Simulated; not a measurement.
# GdRe: one candidate of a structure search, part 3 of 3

Where does this trial cell of GdRe go when cell and atoms are let free?

DFT PBE, scalar-relativistic, plane waves, PAW. Earlier steps stand in the parts before.

### 5 Changed: xc rpbe, ecutwfc left out

input.yaml reads:

```yaml
crystal:
  lattice:
    - [0.0, 2.8880163666, 2.8880163666]
    - [2.8880163666, 0.0, 2.8880163666]
    - [2.8880163666, 2.8880163666, 0.0]
  atoms:
    - { symbol: Gd, position: [0.0, 0.0, 0.0], spin: 7.54 }
    - { symbol: Re, position: [0.5, 0.5, 0.5], spin: -1.7 }
kpoints:
  mp_grid: { grid: [16, 16, 16] }
hamiltonian:
  xc: rpbe
scf:
  occupations: { method: gaussian, width: 0.1 }
output:
  forces: true
  eigenvalues: true
  stress: true
magnetization:
  spin_polarized: true
```

On the command line:

```sh
$ dft run input.yaml --threads 1 --pin off --max-ram 2560MiB --backend cpu --events-out ev --progress --plain --runs-dir out
```

Log:

```text
Warning: RAYON_NUM_THREADS=1 ignored (pool sized by the plan → 1); use --threads N
Engine: dft, x86_64-unknown-linux-gnu
Pseudopotentials: kind: paw
Pseudopotential: Gd, paw, valence charge 18, recommended cutoff 420 eV (normal), Gd.paw
Pseudopotential: Re, paw, valence charge 15, recommended cutoff 420 eV (normal), Re.paw
Functional definition: RPBE
  parameter kappa = 0.804
  parameter beta = 0.06672455060314922
  exchange = rpbe_x(kappa = kappa, mu = beta*pi^2/3)
  correlation = pbe_c(beta = beta)
Crystal: 2 atoms, lattice volume = 48.176 Å³
Basis set: ecut = 420 eV, 941 PW (Γ), exchange–correlation on 60×60×60 points (8 copies of the dense FFT grid, shifted against one another)
Bands: 26, of which v1, the nominal top of the filled ones, is band 17 counted from 1 (16 counted from 0)
Symmetry: 48 space group operations
Space group: Fm-3m (ITA 225), of the structure as read, at distance tolerance 3.6e-5 Å
Magnetic group: BNS 225.116 (UNI 1618), of the structure as read, at distance tolerance 3.6e-5 Å
k-points: 145 of 4096
Non-local potential: Gd, projectors of the file, l = 0: 3, l = 1: 2, l = 2: 2, l = 3: 3
Non-local potential: Re, projectors of the file, l = 0: 3, l = 1: 2, l = 2: 2, l = 3: 1
PAW form: soft (Blöchl's): semilocal exchange-correlation on the pseudo side does not see the compensation charge
PAW frozen core: Gd, regenerated for the run's functional, and the local potential with it (the file was generated under x = pbe(κ = 0.804, μ = 0.2195149727645171), c = pbe(β = 0.06672455060314922))
PAW frozen core: Re, regenerated for the run's functional, and the local potential with it (the file was generated under x = pbe(κ = 0.804, μ = 0.2195149727645171), c = pbe(β = 0.06672455060314922))
PAW one-centre angular grid: Gd, 590 points (default); XC on 64 Gauss nodes
PAW one-centre angular grid: Re, 590 points (default); XC on 64 Gauss nodes
Initial density: superposition of atomic densities (chi_scale 0.1, normalization cell)
Starting moments: Σ|m| = 9.24 μB on 2 of 2 sites
Initial wavefunctions: pseudopotential atomic-orbital guess
Functional: x = rpbe, c = pbe(β = 0.06672455060314922)
iter 1 solved again at ethr=1.25e-3 eV; its pass at ethr=3.10e-3 eV (dr2=4.12e-1 eV) is discarded
SCF iter   1: F=—  HF=-20220.968117 eV  |F-HF|=—  |Δ(HF+E_count)|=         —  Δρ=2.89e-2 (↑1.26e-2 ↓2.89e-2)  dr2=4.12e-1  dr2_m=6.20e-2  M=5.335 μB ∫|m|=8.385 μB  β_m=0.30  ethr=1.25e-3  ⟨swp⟩=1.1  Hψ=38208  notcnv=0
Mixer restart at iter 1: flushing history
preconditioner: auto → Kerker (q_TF=auto, 2.562 Å⁻¹)  [metal: Δε(μ)=0.003 eV  Ē_g=9.713 eV  σ=0.100 eV  W_gap=0.02  n_scr=14 (ndim 8)  ℏωp=25.7 eV  f_vac=0.000  D(μ)=2.78/eV (n_scr^D=26)]
spin=Collinear: Kerker preconditioning applied to the charge; magnetization (m = ρ↑ − ρ↓) channel mixes plain (no charge-response kernel on spin).
SCF iter   2: F=—  HF=-20221.116117 eV  |F-HF|=—  |Δ(HF+E_count)|=   1.48e-1  Δρ=2.30e-2 (↑9.62e-3 ↓2.30e-2)  dr2=2.25e-1  dr2_m=5.69e-2  M=5.259 μB ∫|m|=8.493 μB  β_m=0.65  ethr=1.25e-3  ⟨swp⟩=2.1  Hψ=11601  notcnv=0
SCF iter   3: F=—  HF=-20221.487033 eV  |F-HF|=—  |Δ(HF+E_count)|=   3.71e-1  Δρ=1.35e-2 (↑3.86e-3 ↓1.35e-2)  dr2=1.64e-1  dr2_m=1.95e-2  M=5.047 μB ∫|m|=8.807 μB  β_m=0.82  ethr=6.83e-4  ⟨swp⟩=2.5  Hψ=14702  notcnv=0  defer=235
SCF iter   4: F=—  HF=-20221.534588 eV  |F-HF|=—  |Δ(HF+E_count)|=   4.76e-2  Δρ=4.85e-3 (↑4.85e-3 ↓4.34e-3)  dr2=1.05e-2  dr2_m=6.82e-3  M=5.010 μB ∫|m|=8.917 μB  β_m=0.87  ethr=4.97e-4  ⟨swp⟩=2.8  Hψ=15831  notcnv=0  defer=235
SCF iter   5: F=—  HF=-20221.514130 eV  |F-HF|=—  |Δ(HF+E_count)|=   2.05e-2  Δρ=2.53e-3 (↑1.03e-3 ↓2.53e-3)  dr2=8.60e-3  dr2_m=3.80e-4  M=4.998 μB ∫|m|=8.967 μB  β_m=0.93  ethr=3.19e-5  ⟨swp⟩=2.5  Hψ=14799  notcnv=0  defer=479
SCF iter   6: F=—  HF=-20221.521440 eV  |F-HF|=—  |Δ(HF+E_count)|=   7.31e-3  Δρ=4.42e-4 (↑3.42e-4 ↓4.42e-4)  dr2=2.96e-4  dr2_m=1.25e-5  M=5.005 μB ∫|m|=8.950 μB  β_m=0.97  ethr=2.61e-5  ⟨swp⟩=2.5  Hψ=12761  notcnv=0  defer=439
SCF iter   7: F=—  HF=-20221.521659 eV  |F-HF|=—  |Δ(HF+E_count)|=   2.19e-4  Δρ=1.21e-4 (↑8.69e-5 ↓1.21e-4)  dr2=6.62e-6  dr2_m=3.27e-6  M=5.006 μB ∫|m|=8.947 μB  β_m=0.98  ethr=8.97e-7  ⟨swp⟩=2.1  Hψ=11914  notcnv=0  defer=440
SCF iter   8: F=—  HF=-20221.521664 eV  |F-HF|=—  |Δ(HF+E_count)|=   4.77e-6  Δρ=5.00e-5 (↑1.48e-5 ↓5.00e-5)  dr2=2.11e-6  dr2_m=3.60e-7  M=5.005 μB ∫|m|=8.948 μB  β_m=0.99  ethr=2.01e-8  ⟨swp⟩=2.3  Hψ=11336  notcnv=0  defer=441
SCF iter   9: F=—  HF=-20221.521664 eV  |F-HF|=—  |Δ(HF+E_count)|=   2.13e-7  Δρ=6.04e-6 (↑6.04e-6 ↓4.24e-6)  dr2=3.05e-8  dr2_m=5.23e-9  M=5.005 μB ∫|m|=8.949 μB  β_m=1.00  ethr=6.40e-9  ⟨swp⟩=2.1  Hψ=9468  notcnv=0  defer=442
SCF iter  10: F=-20221.521664 eV  HF=-20221.521664 eV  |F-HF|=2.05e-8  |Δ(HF+E_count)|=   2.91e-8  Δρ=3.31e-6 (↑1.93e-6 ↓3.31e-6)  dr2=2.44e-8  dr2_m=5.43e-10  M=5.005 μB ∫|m|=8.949 μB  ethr=9.24e-11  ⟨swp⟩=7.6  Hψ=31084  notcnv=0
SCF 1 converged in 10 iterations: F = -20221.521664 eV  dr2 = 2.44e-8
SCF converged after 10 iterations
Magnetization: 5.0046 μB (19.0023 up, 13.9977 down)
Absolute magnetization: 8.9486 μB (∫|ρ↑−ρ↓|, with the PAW one-centre terms)
Spin contamination: 1.8276 ħ² per cell (⟨S²⟩ above its minimum at these occupations)
Per-site moments (μB) at R_I (Å): [(6.874009493340942, 1.1913067512225002), (-1.7016262267493458, 1.1913067512225002)]
Free energy (F): -20221.521664 eV
Harris-Foulkes:  -20221.521664 eV  (|F-HF|=2.05e-8)
Internal energy: -20221.511648 eV  (E = F + TS)
E sigma→0 (E₀):  -20221.516656 eV
Entropy (-TS):   -0.010015 eV (-5.008 meV/atom)
Fermi energy:    14.879883 eV
--- Per-component energies (eV) ---
  E_band       = -155.653777
  E_kinetic    = 944.887238
  E_local      = -3096.670764  (includes V_loc(G=0)·N_el)
  E_nonlocal   = 343.329439
  E_hartree    = 1227.697340
  E_xc         = -636.214963
  E_vxc        = -554.430058  (∫ρ·V_xc dr)
  E_paw        = -15133.326052  (= ΣΔE_a)
  E_vpaw       = -248.164793  (= ΣTr[D̂ρ^β])
  E_aug_tail   = -0.000073  (compensation charges beyond the density's cutoff)
  E_ewald      = -3871.060779
  E_core_change = -0.153033  (= ΣΔE_core)
  E_smearing   = -0.010015  (= −TS)
  E_closure    = 0.000000  (closes the sum)
  Σ components = -20221.521664   (vs F -20221.521664, Δ=0.00e0)
--- Forces (eV/Å), atoms counted from 1 ---
  atom   1  Gd    -0.00000000     0.00000000     0.00000000
  atom   2  Re     0.00000000    -0.00000000     0.00000000
  max |Σ_I F_I| component: 3.50e-29 eV/Å
--- Stress (GPa, compression-positive) ---
        2.675674       0.000000      -0.000000
       -0.000000       2.675674       0.000000
        0.000000       0.000000       2.675674
  P = ⅓ Tr σ = 2.6757 GPa (26.757 kbar)
--- Band table (eV; the first three rows and the last of 290) ---
  k-point 0 ↑: bands = ["-63.5494", "-28.9117", "-25.3737", "-25.3737", "-25.3737", "-6.3164", "-6.3164", "-6.3164", "9.4863", "11.5032", "11.5509", "11.5509", "11.5509", "11.5983", "11.5983", "11.5983", "13.1636", "13.1636", "13.4314", "13.4314", "13.4314", "21.0446", "21.0446", "21.0446", "22.3516", "23.5621"]
  k-point 1 ↑: bands = ["-63.5494", "-28.9119", "-25.3737", "-25.3737", "-25.3732", "-6.3275", "-6.3196", "-6.3196", "9.5705", "11.5033", "11.5482", "11.5482", "11.5484", "11.5918", "11.5918", "11.5984", "13.2179", "13.2179", "13.4301", "13.4863", "13.4863", "20.8459", "20.9648", "20.9648", "22.5368", "23.0746"]
  k-point 2 ↑: bands = ["-63.5493", "-28.9126", "-25.3738", "-25.3738", "-25.3716", "-6.3589", "-6.3288", "-6.3288", "9.8188", "11.5028", "11.5409", "11.5409", "11.5427", "11.5750", "11.5750", "11.5988", "13.3779", "13.3779", "13.4300", "13.6470", "13.6470", "20.3454", "20.7063", "20.7063", "22.2416", "22.2416"]
  k-point 144 ↓: bands = ["-64.3383", "-26.4889", "-26.4516", "-26.4516", "-25.7649", "-4.2636", "-4.2617", "-4.2617", "12.7547", "12.8315", "12.8315", "13.2013", "14.4122", "14.8752", "16.3841", "16.6047", "16.6047", "16.7697", "16.7697", "16.8323", "17.0005", "17.5049", "18.0824", "18.0824", "21.2207", "21.6712"]
```

Run time: 17 s. Hardware: 1 thread of Intel Xeon Platinum 8488C (Sapphire Rapids), shared host; peak memory 0.66 GiB.

```
    run     ending   energy change  pressure (GPa)  gap (eV)  abs. moment (μB)  force (eV/Å)  cycles  time
 step 4  converged               -             0.0      0.00              8.81          0.00       -  61 s
variant  converged  not comparable             2.7      0.00              8.95          0.00      10  17 s
```

After a change of functional the difference of the totals has no physical meaning; the pressure goes from 0.0 to 2.7 GPa and the absolute moment goes from 8.81 to 8.95 μB. At this fixed cell a higher pressure means that this functional prefers a larger volume than the reference.

### 6 Outcome

What follows sums up all 3 parts. Changes of volume or cell count from the first structure of part 1.

| quantity | value |
| --- | --- |
| symmetry at the end (tolerance 0.05 Å) | space group Fm-3m (No. 225) |
| conventional cell | a = 5.776 Å, b = 5.776 Å, c = 5.776 Å, α = 90.00°, β = 90.00°, γ = 90.00° |
| volume | 24.09 Å³/atom |
| energy over the elements | +1.34 eV/atom |
| gap on the mesh | none (metal) |
| total moment | 5.09 μB/cell |

In words: The space group Fm-3m (No. 225) is kept, and the volume per atom grows by 27.8 % from the first guess. The formation energy is positive, so the separate elements lie lower. No finished test with a distortion of lower symmetry is shown, so the end may be a saddle point. The runs treat Gd, Re without spin-orbit coupling. The open f shell has no Hubbard U here, which places its levels poorly. Other magnetic orders were not searched.
